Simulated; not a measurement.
A run of the program is set up as follows.

The input input.yaml:

```yaml
crystal:
  lattice:
    - [5.3213497554, 0.0, 0.0]
    - [-2.6606748777, 4.6084240706, 0.0]
    - [0.0, 0.0, 5.085433]
  atoms:
    - { symbol: Ti, position: [0.3333333333, 0.6666666667, 0.5] }
    - { symbol: Ti, position: [0.6666666667, 0.3333333333, 0.5] }
    - { symbol: Mg, position: [0.0, 0.0, 0.5] }
    - { symbol: Mg, position: [0.0, 0.657448495, 0.0] }
    - { symbol: Mg, position: [0.342551505, 0.342551505, 0.0] }
    - { symbol: Mg, position: [0.657448495, 0.0, 0.0] }
hamiltonian:
  xc: pbe
  pseudopotentials: { kind: paw }
kpoints:
  mp_grid: { grid: [6, 6, 5] }
scf:
  occupations: { method: fermi_dirac, width: 0.05 }
output:
  forces: true
  stress: true
  eigenvalues: true
```

Potentials or basis: built-in PAW.

Launch:

```sh
$ dft run input.yaml --threads 2 --pin off --max-ram 5120MiB --backend cpu --events-out ev --progress --plain --runs-dir out
```

Question: Estimate the largest force.

Answer: 0.006 eV/Å.

Question: What does it give for the band gap on the k mesh?

Answer: None (metal or under the smearing width).

Question: What does it give for the pressure?

Answer: -1.0 GPa.

Forces on the atoms (eV/Å):
```
Ti   0.000  0.000  0.000
Ti   0.000  0.000  0.000
Mg   0.000  0.000  0.000
Mg  -0.003  0.006  0.000
Mg  -0.003 -0.006  0.000
Mg   0.006  0.000  0.000
```

The PBE single point behind this (6 atoms in its input) needed 7 s of wall time on 2 threads of Intel Xeon at 2.5 GHz (Skylake/Cascade Lake), with a peak memory of 0.4 GiB. The host was shared with other jobs. The program was a development build.
